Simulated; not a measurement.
# AlGaH (doublet): inputs that go wrong at scale of all distances = 1.107

2 inputs are run for AlGaH (doublet) as typed; the log has to tell whether the result can be used and what must change.

The runs use an electronic-structure code, Gaussian basis; the settings change from run to run.

21 further runs of the same task are left out: 2 for a known fault of the program, 12 that didn't finish, 7 set aside as unsound or not needed.

### Step 1. What is computed

The geometry derives from a PBE0/def2-TZVP stationary point (not a proven minimum). All distances are scaled together. No spin-orbit coupling is included. The filled d shell of Ga may be among the frozen orbitals whatever the setting's name suggests; the logs give the count.

3 atoms, charge 0, spin multiplicity 2.

Atoms are counted from 1 here; the program's logs count them from 0.

Bond lengths: Al1–H3 1.795 Å.

### Step 2. Attempt 1

Contents of in.yaml:

```yaml
crystal:
  periodic: [false, false, false]
  atoms:
    - {symbol: Al, position_ang: [0.000000, 0.000000, 0.386970]}
    - {symbol: Ga, position_ang: [0.000000, 0.000000, -2.569273]}
    - {symbol: H, position_ang: [0.000000, 0.000000, 2.182303]}
basis:
  gaussian: {orbitals: cc-pVDZ}
magnetization: {spin_polarized: false, initial_magnetization: 2}
correlation: {method: fic_nevpt4_sd, electrons: outside_noble_gas, active_space: {window: {electrons: 1, orbitals: 2}}}
```

Launch:

```console
> dft run in.yaml --threads 1 --pin off --events-out ev --progress --plain --max-ram 2393MiB
```

Standard output:

```text
Error: a molecule whose nuclei and cores have a total charge of 45 cannot have a net charge of 0 together with 2 unpaired electrons
```

Run time: 0.03 s. Hardware: 1 thread of Arm Neoverse V1, shared host.

**Diagnosis.** The run was refused. The number of unpaired electrons doesn't fit the electron count. To mend it, make charge and initial_magnetization agree.

### Step 3. Attempt 2

Contents of in.yaml:

```yaml
crystal:
  periodic: [false, false, false]
  atoms:
    - {symbol: Al, position_ang: [0.000000, 0.000000, 0.386970]}
    - {symbol: Ga, position_ang: [0.000000, 0.000000, -2.569273]}
    - {symbol: H, position_ang: [0.000000, 0.000000, 2.182303]}
basis:
  gaussian: {orbitals: 6-31G}
magnetization: {spin_polarized: false, initial_magnetization: 1}
correlation: {active_space: {ras: {orbitals: [3, 1, 21], electrons: 8, max_holes: 2, max_particles: 2}, fixed_orbitals: true}}
accuracy: high
```

Launched as before.

Standard output:

```text
Functional definition: HF
  name "HF"
  cite "Fock, Z. Phys. 61, 126 (1930) doi:10.1007/BF01340294"
  parent pbe
  exchange = exact_x
  correlation = 0
729 factors; integrals over basis functions are off by at most 3.9e-9 eV
mean field evaluation 1: about -58921.0892 eV, gradient 6.9e0 eV
mean field evaluation 2: about -58921.1074 eV, gradient 6.9e0 eV
mean field evaluation 4: about -58921.6352 eV, gradient 1.2e0 eV
mean field evaluation 8: about -58921.6430 eV, gradient 5.5e-2 eV
mean field evaluation 16: about -58921.5290 eV, gradient 2.3e0 eV
mean field evaluation 32: about -58921.6081 eV, gradient 5.4e-1 eV
mean field -58921.64305190 eV, -2165.3304436334 hartree, gradient 5.0e-8 eV, S^2 0.750000; 4 other end points of the search recorded, 0 dependent functions left out
reference -58921.64305190 eV, -2165.3304436334 hartree; 23, 22 occupied and 21, 22 virtual orbitals, 729 factors
Error: 8 electrons in 25 orbitals form no window around the highest filled level of the reference
```

Wall time 1.2 s (1 thread of Arm Neoverse V1, shared host).

Diagnosis: The run stopped with an error. The electron count of the restricted space is wrong. To mend it, count the correlated electrons again.

### Step 4. How the runs ended

```csv
attempt,level,ended,cause,time
1,"NEVPT4(SD)(1,2)/cc-pVDZ",refused,the number of unpaired electrons doesn't fit the electron count,0.03 s
2,CISD/6-31G,stopped by an error,the electron count of the restricted space is wrong,1.2 s
```

1 refused, 1 stopped by an error.
